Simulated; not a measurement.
# Tl: single points about a listed cell

How do energy, forces, pressure and gap of Tl change under random distortions, further strains and shifts, distortions that keep the symmetry, other functionals? Each case is one self-consistent run.

Computed with an electronic-structure code (DFT PBE, scalar-relativistic, plane waves, PAW, unless a step's input says otherwise).

1 further run of the same task is left out (set aside as unsound or not needed).

**1. The system as given**

It takes space group Im-3m (No. 229, cubic). The conventional cell has a = 3.882 Å, b = 3.882 Å, c = 3.882 Å, α = 90.00°, β = 90.00°, γ = 90.00°. Tl (site symmetry m-3m) has 8 Tl at 3.36 Å as nearest neighbours.

As a file:

```
CELL_PARAMETERS angstrom
-1.94100 1.94100 1.94100
1.94100 -1.94100 1.94100
1.94100 1.94100 -1.94100
ATOMIC_POSITIONS crystal
Tl 0.00000 0.00000 0.00000
```

The structure comes from the Crystallography Open Database.

**2. Functional and cell changed: LDA**

What differs from the listed cell: strain xx, yy, zz, yz, xz, xy = -2.5, -2.5, -2.5, +0.0, +0.0, +0.0 %.

Contents of input.yaml:

```yaml
crystal:
  lattice:
    - [-1.89313494, 1.89313494, 1.89313494]
    - [1.89313494, -1.89313494, 1.89313494]
    - [1.89313494, 1.89313494, -1.89313494]
  atoms:
    - { symbol: Tl, position: [0.0, 0.0, 0.0] }
basis:
  ecutwfc: 420
kpoints:
  mp_grid: { grid: [16, 16, 16] }
hamiltonian:
  xc: lda
scf:
  occupations: { method: gaussian, width: 0.1 }
output:
  forces: true
  stress: true
  eigenvalues: true
```

Started as:

```
$ dft run input.yaml --threads 1 --pin off --max-ram 1331MiB --backend cpu --events-out ev --progress --plain --runs-dir out
```

The program printed, cut to the lines that bear on the results:

```text
Warning: RAYON_NUM_THREADS=1 ignored (pool sized by the plan → 1); use --threads N
[...]
Pseudopotentials: kind: paw
Pseudopotential: Tl, paw, valence charge 13, recommended cutoff 420 eV (normal), Tl.paw
Functional definition: SPW92
[...]
Crystal: 1 atoms, lattice volume = 27.140 Å³
Basis set: ecut = 420 eV, 555 PW (Γ)
Bands: 11, of which v1, the nominal top of the filled ones, is band 7 counted from 1 (6 counted from 0)
Symmetry: 48 space group operations
Space group: Im-3m (ITA 229), of the structure as read, at distance tolerance 3.0e-5 Å
k-points: 145 of 4096
[...]
SCF iter   1: F=—  HF=-11146.592597 eV  |F-HF|=—  |Δ(HF+E_count)|=         —  Δρ=5.01e-3  dr2=5.44e-3  ethr=1.77e-3  ⟨swp⟩=5.4  Hψ=10145  notcnv=0
[...]
SCF iter   6: F=-11146.589599 eV  HF=-11146.589599 eV  |F-HF|=1.82e-12  |Δ(HF+E_count)|=  2.29e-10  Δρ=1.45e-7  dr2=1.76e-12  ethr=6.37e-12  ⟨swp⟩=2.5  Hψ=4958  notcnv=0
[...]
SCF converged after 6 iterations
Free energy (F): -11146.589599 eV
[...]
E sigma→0 (E₀):  -11146.588448 eV
Entropy (-TS):   -0.002304 eV (-2.304 meV/atom)
Fermi energy:    10.764918 eV
[...]
--- Forces (eV/Å), atoms counted from 1 ---
  atom   1  Tl    -0.00000000     0.00000000    -0.00000000
[...]
--- Stress (GPa, compression-positive) ---
        0.187446       0.000000       0.000000
        0.000000       0.187446      -0.000000
        0.000000       0.000000       0.187446
  P = ⅓ Tr σ = 0.1874 GPa (1.874 kbar)
--- Band table (eV; the first three rows and the last of 145) ---
  k-point 0: bands = ["-0.8878", "-0.8878", "-0.8878", "-0.3909", "-0.3909", "0.3384", "22.1119", "22.1119", "22.1119", "23.2758", "23.2758"]
[...]
```

Run time: 5.2 s. Hardware: 1 thread of an x86-64 CPU, shared host; peak memory 0.33 GiB.

**3. Functional and cell changed: LDA**

What differs from the listed cell: strain xx, yy, zz, yz, xz, xy = -2.8, -2.8, -2.8, +0.0, +0.0, +0.0 %.

input.yaml, as its differences from that of step 2:

```diff
@@ -2,5 +2,5 @@
   lattice:
-    - [-1.89313494, 1.89313494, 1.89313494]
-    - [1.89313494, -1.89313494, 1.89313494]
-    - [1.89313494, 1.89313494, -1.89313494]
+    - [-1.88618616, 1.88618616, 1.88618616]
+    - [1.88618616, -1.88618616, 1.88618616]
+    - [1.88618616, 1.88618616, -1.88618616]
   atoms:
```

Started as:

```
$ dft run input.yaml --threads 1 --pin off --max-ram 1331MiB --backend cpu --events-out ev --progress --plain --runs-dir out
```

The program printed, cut to the lines that bear on the results:

```text
Warning: RAYON_NUM_THREADS=1 ignored (pool sized by the plan → 1); use --threads N
[...]
[... 3 set-up lines as earlier in the session ...]
[...]
Crystal: 1 atoms, lattice volume = 26.842 Å³
Basis set: ecut = 420 eV, 531 PW (Γ)
Bands: 11, of which v1, the nominal top of the filled ones, is band 7 counted from 1 (6 counted from 0)
[... 2 set-up lines as earlier in the session ...]
k-points: 145 of 4096
[...]
SCF iter   1: F=—  HF=-11146.591755 eV  |F-HF|=—  |Δ(HF+E_count)|=         —  Δρ=5.02e-3  dr2=5.41e-3  ethr=1.77e-3  ⟨swp⟩=5.4  Hψ=10173  notcnv=0
[...]
SCF iter   6: F=-11146.588787 eV  HF=-11146.588787 eV  |F-HF|=5.46e-12  |Δ(HF+E_count)|=  6.55e-11  Δρ=6.20e-8  dr2=2.92e-13  ethr=2.39e-12  ⟨swp⟩=2.5  Hψ=5420  notcnv=0
[...]
SCF converged after 6 iterations
Free energy (F): -11146.588787 eV
[...]
E sigma→0 (E₀):  -11146.587652 eV
Entropy (-TS):   -0.002270 eV (-2.270 meV/atom)
Fermi energy:    10.938317 eV
[...]
--- Forces (eV/Å), atoms counted from 1 ---
  atom   1  Tl    -0.00000000     0.00000000    -0.00000000
[...]
--- Stress (GPa, compression-positive) ---
        0.695354       0.000000      -0.000000
        0.000000       0.695354      -0.000000
        0.000000      -0.000000       0.695354
  P = ⅓ Tr σ = 0.6954 GPa (6.954 kbar)
--- Band table (eV; the first three rows and the last of 145) ---
  k-point 0: bands = ["-0.7397", "-0.7397", "-0.7397", "-0.2298", "-0.2298", "0.4259", "22.4053", "22.4053", "22.4053", "23.4668", "23.4668"]
[...]
```

Run time: 5.1 s. Hardware: 1 thread of an x86-64 CPU, shared host; peak memory 0.33 GiB.

**4. A distortion of lower symmetry**

What differs from the listed cell: strain xx, yy, zz, yz, xz, xy = -0.2, -3.2, -3.2, +0.0, +0.0, +0.0 %.

Contents of input.yaml:

```yaml
crystal:
  lattice:
    - [-1.9373121, 1.8790821, 1.8790821]
    - [1.9373121, -1.8790821, 1.8790821]
    - [1.9373121, 1.8790821, -1.8790821]
  atoms:
    - { symbol: Tl, position: [0.0, 0.0, 0.0] }
basis:
  ecutwfc: 420
kpoints:
  mp_grid: { grid: [14, 14, 14] }
hamiltonian:
  xc: pbe
scf:
  occupations: { method: gaussian, width: 0.1 }
output:
  forces: true
  stress: true
  eigenvalues: true
```

Started as:

```
$ dft run input.yaml --threads 1 --pin off --max-ram 1331MiB --backend cpu --events-out ev --progress --plain --runs-dir out
```

The program printed, cut to the lines that bear on the results:

```text
Warning: RAYON_NUM_THREADS=1 ignored (pool sized by the plan → 1); use --threads N
[...]
[... 2 set-up lines as earlier in the session ...]
Functional definition: PBE
[...]
Crystal: 1 atoms, lattice volume = 27.362 Å³
Basis set: ecut = 420 eV, 539 PW (Γ), exchange–correlation on 48×48×48 points (8 copies of the dense FFT grid, shifted against one another)
Bands: 11, of which v1, the nominal top of the filled ones, is band 7 counted from 1 (6 counted from 0)
Symmetry: 16 space group operations
Space group: I4/mmm (ITA 139), of the structure as read, at distance tolerance 3.0e-5 Å
k-points: 244 of 2744
[...]
SCF iter   1: F=—  HF=-11444.093522 eV  |F-HF|=—  |Δ(HF+E_count)|=         —  Δρ=4.95e-4  dr2=5.32e-5  ethr=1.77e-3  ⟨swp⟩=5.4  Hψ=17086  notcnv=0
[...]
SCF iter   6: F=-11444.093065 eV  HF=-11444.093065 eV  |F-HF|=1.29e-10  |Δ(HF+E_count)|=   2.03e-8  Δρ=1.34e-6  dr2=4.91e-10  ethr=1.70e-10  ⟨swp⟩=3.0  Hψ=9477  notcnv=0
[...]
SCF converged after 6 iterations
Free energy (F): -11444.093065 eV
[...]
E sigma→0 (E₀):  -11444.092195 eV
Entropy (-TS):   -0.001739 eV (-1.739 meV/atom)
Fermi energy:    11.102176 eV
[...]
--- Forces (eV/Å), atoms counted from 1 ---
  atom   1  Tl     0.00000000     0.00000000    -0.00000000
[...]
--- Stress (GPa, compression-positive) ---
        5.191424      -0.000000       0.000000
       -0.000000       5.230954       0.000000
        0.000000      -0.000000       5.230954
  P = ⅓ Tr σ = 5.2178 GPa (52.178 kbar)
--- Band table (eV; the first three rows and the last of 244) ---
  k-point 0: bands = ["-0.7064", "-0.7064", "-0.6624", "-0.2373", "-0.1957", "0.7178", "22.2175", "22.4350", "22.4350", "23.2447", "23.6970"]
[...]
```

Wall time 8.3 s (1 thread of an x86-64 CPU, shared host); peak memory 0.36 GiB.

**5. A change within a subgroup**

The change: strain xx, yy, zz, yz, xz, xy = +2.5, +2.5, +2.5, +4.0, +4.0, -4.0 %.

Contents of input.yaml:

```yaml
crystal:
  lattice:
    - [-1.98903975, 2.14431975, 1.98903975]
    - [2.14431975, -1.98903975, 1.98903975]
    - [1.83375975, 1.83375975, -1.83375975]
  atoms:
    - { symbol: Tl, position: [0.0, 0.0, 0.0] }
basis:
  ecutwfc: 420
kpoints:
  mp_grid: { grid: [15, 15, 15] }
hamiltonian:
  xc: pbe
scf:
  occupations: { method: gaussian, width: 0.1 }
output:
  forces: true
  stress: true
  eigenvalues: true
```

Started as:

```
$ dft run input.yaml --threads 1 --pin off --max-ram 1331MiB --backend cpu --events-out ev --progress --plain --runs-dir out
```

The program printed, cut to the lines that bear on the results:

```text
Warning: RAYON_NUM_THREADS=1 ignored (pool sized by the plan → 1); use --threads N
[...]
[... 3 set-up lines as earlier in the session ...]
[...]
Crystal: 1 atoms, lattice volume = 31.329 Å³
Basis set: ecut = 420 eV, 621 PW (Γ), exchange–correlation on 48×48×48 points (8 copies of the dense FFT grid, shifted against one another)
Bands: 11, of which v1, the nominal top of the filled ones, is band 7 counted from 1 (6 counted from 0)
Symmetry: 12 space group operations
Space group: R-3m (ITA 166), of the structure as read, at distance tolerance 3.2e-5 Å
k-points: 344 of 3375
[...]
SCF iter   1: F=—  HF=-11444.123598 eV  |F-HF|=—  |Δ(HF+E_count)|=         —  Δρ=5.86e-4  dr2=6.67e-5  ethr=1.77e-3  ⟨swp⟩=5.5  Hψ=24244  notcnv=0
[...]
SCF iter   6: F=-11444.123088 eV  HF=-11444.123088 eV  |F-HF|=1.93e-9  |Δ(HF+E_count)|=   1.86e-8  Δρ=5.47e-6  dr2=8.07e-9  ethr=3.46e-10  ⟨swp⟩=3.5  Hψ=13213  notcnv=0
[...]
SCF converged after 6 iterations
Free energy (F): -11444.123088 eV
[...]
E sigma→0 (E₀):  -11444.121776 eV
Entropy (-TS):   -0.002623 eV (-2.623 meV/atom)
Fermi energy:    9.215643 eV
[...]
--- Forces (eV/Å), atoms counted from 1 ---
  atom   1  Tl     0.00000000     0.00000000    -0.00000000
[...]
--- Stress (GPa, compression-positive) ---
        0.523652       1.342964      -1.342964
        1.342964       0.523652      -1.342964
       -1.342964      -1.342964       0.523652
  P = ⅓ Tr σ = 0.5237 GPa (5.237 kbar)
--- Band table (eV; the first three rows and the last of 344) ---
  k-point 0: bands = ["-2.6692", "-2.3412", "-2.3412", "-2.0295", "-2.0295", "-0.2929", "17.8025", "17.8025", "20.3683", "20.7501", "21.9588"]
[...]
```

Run time: 12 s. Hardware: 1 thread of an x86-64 CPU, shared host; peak memory 0.41 GiB.

**6. A change within the space group**

Against the listed cell: strain xx, yy, zz, yz, xz, xy = +0.9, +0.9, +0.9, +0.0, +0.0, +0.0 %.

Contents of input.yaml:

```yaml
crystal:
  lattice:
    - [-1.95856605, 1.95856605, 1.95856605]
    - [1.95856605, -1.95856605, 1.95856605]
    - [1.95856605, 1.95856605, -1.95856605]
  atoms:
    - { symbol: Tl, position: [0.0, 0.0, 0.0] }
basis:
  ecutwfc: 420
kpoints:
  mp_grid: { grid: [16, 16, 16] }
hamiltonian:
  xc: pbe
scf:
  occupations: { method: gaussian, width: 0.1 }
output:
  forces: true
  stress: true
  eigenvalues: true
```

Started as:

```
$ dft run input.yaml --threads 1 --pin off --max-ram 1331MiB --backend cpu --events-out ev --progress --plain --runs-dir out
```

The program printed, cut to the lines that bear on the results:

```text
Warning: RAYON_NUM_THREADS=1 ignored (pool sized by the plan → 1); use --threads N
[...]
[... 3 set-up lines as earlier in the session ...]
[...]
Crystal: 1 atoms, lattice volume = 30.052 Å³
Basis set: ecut = 420 eV, 603 PW (Γ), exchange–correlation on 48×48×48 points (8 copies of the dense FFT grid, shifted against one another)
Bands: 11, of which v1, the nominal top of the filled ones, is band 7 counted from 1 (6 counted from 0)
[... 1 set-up line as earlier in the session ...]
Space group: Im-3m (ITA 229), of the structure as read, at distance tolerance 3.1e-5 Å
k-points: 145 of 4096
[...]
SCF iter   1: F=—  HF=-11444.143016 eV  |F-HF|=—  |Δ(HF+E_count)|=         —  Δρ=5.45e-4  dr2=5.65e-5  ethr=1.77e-3  ⟨swp⟩=5.4  Hψ=10084  notcnv=0
[...]
SCF iter   6: F=-11444.142548 eV  HF=-11444.142548 eV  |F-HF|=2.45e-9  |Δ(HF+E_count)|=   3.43e-8  Δρ=6.21e-6  dr2=9.68e-9  ethr=7.69e-10  ⟨swp⟩=5.2  Hψ=5185  notcnv=0
[...]
SCF converged after 6 iterations
Free energy (F): -11444.142548 eV
[...]
E sigma→0 (E₀):  -11444.141052 eV
Entropy (-TS):   -0.002992 eV (-2.992 meV/atom)
Fermi energy:    9.701842 eV
[...]
--- Forces (eV/Å), atoms counted from 1 ---
  atom   1  Tl    -0.00000000     0.00000000    -0.00000000
[...]
--- Stress (GPa, compression-positive) ---
        1.272151      -0.000000       0.000000
       -0.000000       1.272151      -0.000000
        0.000000       0.000000       1.272151
  P = ⅓ Tr σ = 1.2722 GPa (12.722 kbar)
--- Band table (eV; the first three rows and the last of 145) ---
  k-point 0: bands = ["-1.8950", "-1.8950", "-1.8950", "-1.5121", "-1.5121", "0.0146", "20.0445", "20.0445", "20.0445", "21.9316", "21.9316"]
[...]
```

Run time: 5.2 s. Hardware: 1 thread of an x86-64 CPU, shared host; peak memory 0.34 GiB.

[end of part 1 of 2]
